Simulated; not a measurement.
# TaCl+ (quartet): correlated methods under varied settings

What do other methods and options give for TaCl+ (quartet) at this geometry, and how long do they take?

Program: an electronic-structure code, Gaussian basis. Level of theory: the settings change from run to run. These are calculated values, not measurements.

25 further runs of the same task are left out: 11 for a known fault of the program, 7 that didn't finish, 7 set aside as unsound or not needed.

**1. The geometry**

The geometry is a PBE0/def2-TZVP stationary point (not a proven minimum) of the parent state, kept for this charge and spin. No spin-orbit coupling is included. Elements past krypton take def2 core potentials.

2 atoms, charge 1, spin multiplicity 4.

Atoms are counted from 1 here; the program's logs count them from 0.

Bond lengths: Ta1–Cl2 2.292 Å.

**2. MP2 on UHF/def2-mTZVP**

Input file in.yaml:

```yaml
crystal:
  periodic: [false, false, false]
  atoms:
    - {symbol: Ta, position_ang: [0.000000, 0.000000, 0.000000]}
    - {symbol: Cl, position_ang: [0.000000, 0.000000, 2.292200]}
basis:
  gaussian: {orbitals: def2-mTZVP}
total_charge: 1
magnetization: {spin_polarized: true, initial_magnetization: 3}
correlation: {method: mp2, electrons: outside_noble_gas}
accuracy: high
scf: {lower_state_search: light}
```

On the command line:

```console
dft run in.yaml --threads 1 --pin off --events-out ev --progress --plain --max-ram 2393MiB
```

What it wrote:

```text
Functional definition: HF
  name "HF"
  cite "Fock, Z. Phys. 61, 126 (1930) doi:10.1007/BF01340294"
  parent pbe
  exchange = exact_x
  correlation = 0
1089 factors; integrals over basis functions are off by at most 1.0e-7 eV
mean field evaluation 1: about -14024.9994 eV, gradient 2.5e1 eV
mean field evaluation 2: about -14025.0005 eV, gradient 2.5e1 eV
mean field evaluation 4: about -14029.3091 eV, gradient 2.6e0 eV
mean field evaluation 8: about -14029.4968 eV, gradient 2.8e-1 eV
mean field evaluation 16: about -14029.5016 eV, gradient 5.3e-3 eV
mean field evaluation 32: about -14029.7439 eV, gradient 1.4e-1 eV
mean field evaluation 64: about -14029.7440 eV, gradient 2.2e-8 eV
mean field evaluation 96: about -14030.8659 eV, gradient 1.9e-2 eV
mean field evaluation 128: about -14030.6275 eV, gradient 3.7e-1 eV
mean field evaluation 160: about -14030.8478 eV, gradient 2.1e0 eV
mean field evaluation 192: about -14030.5937 eV, gradient 2.0e0 eV
mean field evaluation 224: about -14026.3708 eV, gradient 2.3e1 eV
mean field evaluation 256: about -14028.3509 eV, gradient 5.2e0 eV
mean field evaluation 288: about -14030.5874 eV, gradient 1.5e-1 eV
mean field evaluation 320: about -14029.5016 eV, gradient 1.9e-4 eV
mean field -14030.90330344 eV, -515.6261859135 hartree, gradient 1.1e-8 eV, S^2 3.767779; 23 other end points of the search recorded, 0 dependent functions left out
9 core orbitals not correlated: weight in the atoms' cores, before any rotation towards them, 0.997 or more for the frozen orbitals, at most 0.002 for the correlated occupied ones
reference -14030.90330344 eV, -515.6261859135 hartree; 7, 4 occupied and 42, 45 virtual orbitals, 1089 factors
second order -4.68812581 eV of doubles, -0.00000000 eV of singles
Total energy: -14035.59142925 eV, -515.7984713593 hartree
```

Wall time 36 s (1 thread of AMD EPYC, shared host).

From the report: ⟨S²⟩ of the determinant 3.768 (pure quartet: 3.75).

**3. CCSD on UHF/def2-SVP**

Input file in.yaml:

```yaml
crystal:
  periodic: [false, false, false]
  atoms:
    - {symbol: Ta, position_ang: [0.000000, 0.000000, 0.000000]}
    - {symbol: Cl, position_ang: [0.000000, 0.000000, 2.292200]}
basis:
  gaussian: {orbitals: def2-SVP}
total_charge: 1
magnetization: {spin_polarized: true, initial_magnetization: 3}
correlation: {method: ccsd, electrons: outside_noble_gas}
output: {forces: true}
```

Launched as before.

What it wrote:

```text
Functional definition: HF
  name "HF"
  cite "Fock, Z. Phys. 61, 126 (1930) doi:10.1007/BF01340294"
  parent pbe
  exchange = exact_x
  correlation = 0
475 factors; integrals over basis functions are off by at most 1.2e-3 eV
mean field evaluation 1: about -14021.3936 eV, gradient 2.5e1 eV
mean field evaluation 2: about -14021.4056 eV, gradient 2.5e1 eV
mean field evaluation 4: about -14025.4492 eV, gradient 2.3e0 eV
mean field evaluation 8: about -14025.5925 eV, gradient 3.0e-1 eV
mean field evaluation 16: about -14025.5977 eV, gradient 4.3e-3 eV
mean field evaluation 32: about -14026.7569 eV, gradient 1.3e0 eV
mean field evaluation 64: about -14025.5977 eV, gradient 3.9e-3 eV
mean field evaluation 96: about -14025.6744 eV, gradient 1.4e0 eV
mean field evaluation 128: about -14020.3606 eV, gradient 1.8e1 eV
mean field evaluation 160: about -14026.7072 eV, gradient 1.6e0 eV
mean field evaluation 192: about -14026.7823 eV, gradient 5.8e-1 eV
mean field evaluation 224: about -14027.0335 eV, gradient 1.5e0 eV
mean field evaluation 256: about -14026.5189 eV, gradient 3.2e0 eV
mean field evaluation 288: about -14025.9571 eV, gradient 9.1e-2 eV
mean field evaluation 320: about -14026.7348 eV, gradient 4.8e-2 eV
mean field evaluation 352: about -14024.4205 eV, gradient 7.1e0 eV
mean field evaluation 384: about -14026.0674 eV, gradient 7.2e-1 eV
mean field evaluation 416: about -14025.9505 eV, gradient 1.4e-1 eV
mean field evaluation 448: about -14025.9558 eV, gradient 7.6e-2 eV
mean field evaluation 480: about -14025.2638 eV, gradient 8.8e-1 eV
mean field evaluation 512: about -14024.6424 eV, gradient 6.0e-2 eV
mean field evaluation 544: about -14023.5534 eV, gradient 6.4e0 eV
mean field evaluation 576: about -14024.8969 eV, gradient 2.3e0 eV
mean field evaluation 608: about -14023.3561 eV, gradient 9.0e0 eV
mean field evaluation 640: about -14025.9508 eV, gradient 1.0e-1 eV
mean field evaluation 672: about -14026.5210 eV, gradient 2.5e0 eV
mean field evaluation 704: about -14026.7802 eV, gradient 6.6e-4 eV
mean field evaluation 736: about -14026.7802 eV, gradient 9.5e-3 eV
mean field evaluation 768: about -14023.3764 eV, gradient 4.7e-1 eV
mean field evaluation 800: about -14022.3751 eV, gradient 6.4e0 eV
mean field evaluation 832: about -14022.2874 eV, gradient 2.7e0 eV
mean field evaluation 864: about -14022.3666 eV, gradient 5.6e-1 eV
mean field evaluation 896: about -14022.3843 eV, gradient 5.8e-1 eV
mean field evaluation 928: about -14022.3441 eV, gradient 3.3e-1 eV
mean field evaluation 960: about -14027.0562 eV, gradient 3.8e-4 eV
mean field evaluation 992: about -14026.7753 eV, gradient 6.7e-2 eV
mean field evaluation 1024: about -14025.9510 eV, gradient 1.1e-2 eV
mean field evaluation 1056: about -14024.1489 eV, gradient 4.4e-1 eV
mean field evaluation 1088: about -14023.6113 eV, gradient 7.1e-3 eV
mean field evaluation 1120: about -14022.2934 eV, gradient 1.7e0 eV
mean field evaluation 1152: about -14022.0670 eV, gradient 4.2e0 eV
mean field evaluation 1184: about -14026.7350 eV, gradient 1.1e-3 eV
mean field evaluation 1216: about -14025.1422 eV, gradient 4.7e0 eV
mean field evaluation 1248: about -14023.7071 eV, gradient 1.0e0 eV
mean field evaluation 1280: about -14024.2329 eV, gradient 2.9e-1 eV
mean field evaluation 1312: about -14024.6141 eV, gradient 4.5e-3 eV
mean field evaluation 1344: about -14022.3642 eV, gradient 7.8e-1 eV
mean field evaluation 1376: about -14026.7222 eV, gradient 4.6e-1 eV
mean field evaluation 1408: about -14027.0562 eV, gradient 4.1e-4 eV
mean field evaluation 1440: about -14026.0283 eV, gradient 3.6e0 eV
mean field evaluation 1472: about -14025.9584 eV, gradient 2.0e-1 eV
mean field evaluation 1504: about -14025.5977 eV, gradient 2.4e-2 eV
mean field evaluation 1536: about -14026.7702 eV, gradient 1.5e0 eV
mean field evaluation 1568: about -14025.9426 eV, gradient 2.5e-1 eV
mean field evaluation 1600: about -14025.9572 eV, gradient 5.6e-4 eV
mean field evaluation 1632: about -14025.9510 eV, gradient 2.5e-4 eV
mean field evaluation 1664: about -14025.9572 eV, gradient 2.0e-6 eV
mean field -14027.10307860 eV, -515.4865302265 hartree, gradient 4.0e-6 eV, S^2 3.765674; 30 other end points of the search recorded, 0 dependent functions left out
determinant -14027.10307860 eV, -515.4865302265 hartree, with singles and doubles -14032.39140693 eV, -515.6808727083 hartree
determinant -14027.05621333 eV, -515.4848079595 hartree, with singles and doubles -14032.41711428 eV, -515.6818174358 hartree
determinant -14026.78017748 eV, -515.4746638292 hartree, with singles and doubles -14032.01975853 eV, -515.6672148813 hartree
determinant -14026.73499182 eV, -515.4730032869 hartree, with singles and doubles -14031.99915061 eV, -515.6664575543 hartree
determinant -14025.95719683 eV, -515.4444198483 hartree, with singles and doubles -14030.99421172 eV, -515.6295267313 hartree
determinant -14025.95534422 eV, -515.4443517660 hartree, with singles and doubles -14031.00595689 eV, -515.6299583583 hartree
determinant -14025.95097429 eV, -515.4441911740 hartree, with singles and doubles -14031.19265815 eV, -515.6368195029 hartree
determinant -14025.59765855 eV, -515.4312070603 hartree, with singles and doubles -14030.88164339 eV, -515.6253899214 hartree
determinant -14025.33997770 eV, -515.4217374635 hartree, with singles and doubles -14030.54303896 eV, -515.6129464380 hartree
determinant -14024.64387606 eV, -515.3961562001 hartree, with singles and doubles -14029.81694458 eV, -515.5862629617 hartree
determinant -14024.61411385 eV, -515.3950624592 hartree, with singles and doubles -14029.84937732 eV, -515.5874548431 hartree
determinant -14024.25677806 eV, -515.3819306110 hartree, with singles and doubles -14029.38535835 eV, -515.5704024603 hartree
determinant -14024.10833396 eV, -515.3764753912 hartree, with singles and doubles -14029.25773769 eV, -515.5657124876 hartree
determinant -14023.61129059 eV, -515.3582093840 hartree, with singles and doubles -14028.91304447 eV, -515.5530452454 hartree
determinant -14027.10307860 eV, -515.4865302265 hartree, with singles and doubles -14032.41681576 eV, -515.6818064653 hartree
determinant -14027.05621333 eV, -515.4848079595 hartree, with singles and doubles -14032.43289663 eV, -515.6823974266 hartree
determinant -14026.78017748 eV, -515.4746638292 hartree, with singles and doubles -14032.03232290 eV, -515.6676766135 hartree
determinant -14026.73499182 eV, -515.4730032869 hartree, with singles and doubles -14032.01753890 eV, -515.6671333116 hartree
9 core orbitals not correlated: weight in the atoms' cores, before any rotation towards them, 0.997 or more for the frozen orbitals, at most 0.002 for the correlated occupied ones
reference -14027.05621333 eV, -515.4848079595 hartree; 7, 4 occupied and 34, 37 virtual orbitals, 475 factors
second order -4.88415715 eV of doubles, -0.00000000 eV of singles
cycle   1  -5.37668659 eV  change   -3.3e-6 eV  update   3.7e-6
cycle   2  -5.37668685 eV  change   -2.6e-7 eV  update   2.2e-6
cycle   3  -5.37668681 eV  change    3.8e-8 eV  update   1.3e-6
the calculation of the forces begins
Total energy: -14032.43290014 eV, -515.6823975554 hartree
Atom 0 at     0.000000     0.000000     0.000000 Å, force    -0.000000     0.000000     1.754144 eV/Å
Atom 1 at     0.000000     0.000000     2.292200 Å, force     0.000000    -0.000000    -1.754144 eV/Å
Dipole moment:     0.000000    -0.000000    -0.951392 e Å
```

Wall time 68 s (1 thread of AMD EPYC, shared host).

From the report: ⟨S²⟩ of the determinant 3.768 (pure quartet: 3.75); correlation -5.3767 eV; T1 0.028; largest double amplitude 0.12.

**4. CASSCF(3,4)/def2-SVP**

Input file in.yaml:

```yaml
crystal:
  periodic: [false, false, false]
  atoms:
    - {symbol: Ta, position_ang: [0.000000, 0.000000, 0.000000]}
    - {symbol: Cl, position_ang: [0.000000, 0.000000, 2.292200]}
basis:
  gaussian: {orbitals: def2-SVP}
total_charge: 1
magnetization: {spin_polarized: false, initial_magnetization: 3}
correlation: {active_space: {window: {electrons: 3, orbitals: 4}}}
```

Same command.

What it wrote:

```text
Functional definition: HF
  name "HF"
  cite "Fock, Z. Phys. 61, 126 (1930) doi:10.1007/BF01340294"
  parent pbe
  exchange = exact_x
  correlation = 0
475 factors; integrals over basis functions are off by at most 1.2e-3 eV
mean field evaluation 1: about -14021.2986 eV, gradient 3.1e1 eV
mean field evaluation 2: about -14021.3096 eV, gradient 3.1e1 eV
mean field evaluation 4: about -14025.2213 eV, gradient 5.1e0 eV
mean field evaluation 8: about -14025.4688 eV, gradient 6.8e-1 eV
mean field evaluation 16: about -14025.4748 eV, gradient 6.7e-4 eV
mean field evaluation 32: about -14026.9516 eV, gradient 3.5e-1 eV
mean field evaluation 64: about -14026.9145 eV, gradient 2.3e-3 eV
mean field evaluation 96: about -14023.9676 eV, gradient 6.0e0 eV
mean field evaluation 128: about -14025.8101 eV, gradient 1.7e-6 eV
mean field evaluation 160: about -14026.7364 eV, gradient 1.3e0 eV
mean field evaluation 192: about -14026.9141 eV, gradient 3.9e0 eV
mean field evaluation 224: about -14026.9515 eV, gradient 4.1e-1 eV
mean field evaluation 256: about -14026.9480 eV, gradient 3.2e-1 eV
mean field evaluation 288: about -14024.7595 eV, gradient 5.0e0 eV
mean field evaluation 320: about -14026.9145 eV, gradient 1.2e-4 eV
mean field evaluation 352: about -14026.5937 eV, gradient 4.7e-6 eV
mean field -14026.96087516 eV, -515.4813043464 hartree, gradient 1.5e-6 eV, S^2 3.750000; 26 other end points of the search recorded, 0 dependent functions left out
reference -14026.96087516 eV, -515.4813043464 hartree; 16, 13 occupied and 34, 37 virtual orbitals, 475 factors
state -14026.96087516 eV, -515.4813043464 hartree
Total energy: -14026.96087516 eV, -515.4813043464 hartree
```

It took 53 s on 1 thread of AMD EPYC, shared host.

From the report: 4 determinants; active occupations 1.00, 1.00, 1.00, 0.00. With so small a space the active step adds no correlation: the energy is the mean field's.

**5. All runs side by side**

| level | correlated | functions | energy (eV) | time |
| --- | --- | --- | --- | --- |
| MP2 on UHF/def2-mTZVP | outside noble gas | 58 | -14035.5914 | 36 s |
| CCSD on UHF/def2-SVP | outside noble gas | 50 | -14032.4329 | 68 s |
| CASSCF(3,4)/def2-SVP |  | 50 | -14026.9609 | 53 s |

**6. Outcome**

| quantity | value |
| --- | --- |
| runs | 3 |
| quickest | MP2 on UHF/def2-mTZVP, 36 s |
| slowest | CCSD on UHF/def2-SVP, 68 s |

**Reading.** Total energies in different bases, with other cores or another treatment of relativity can't be set against each other. The times lie within a factor of two.
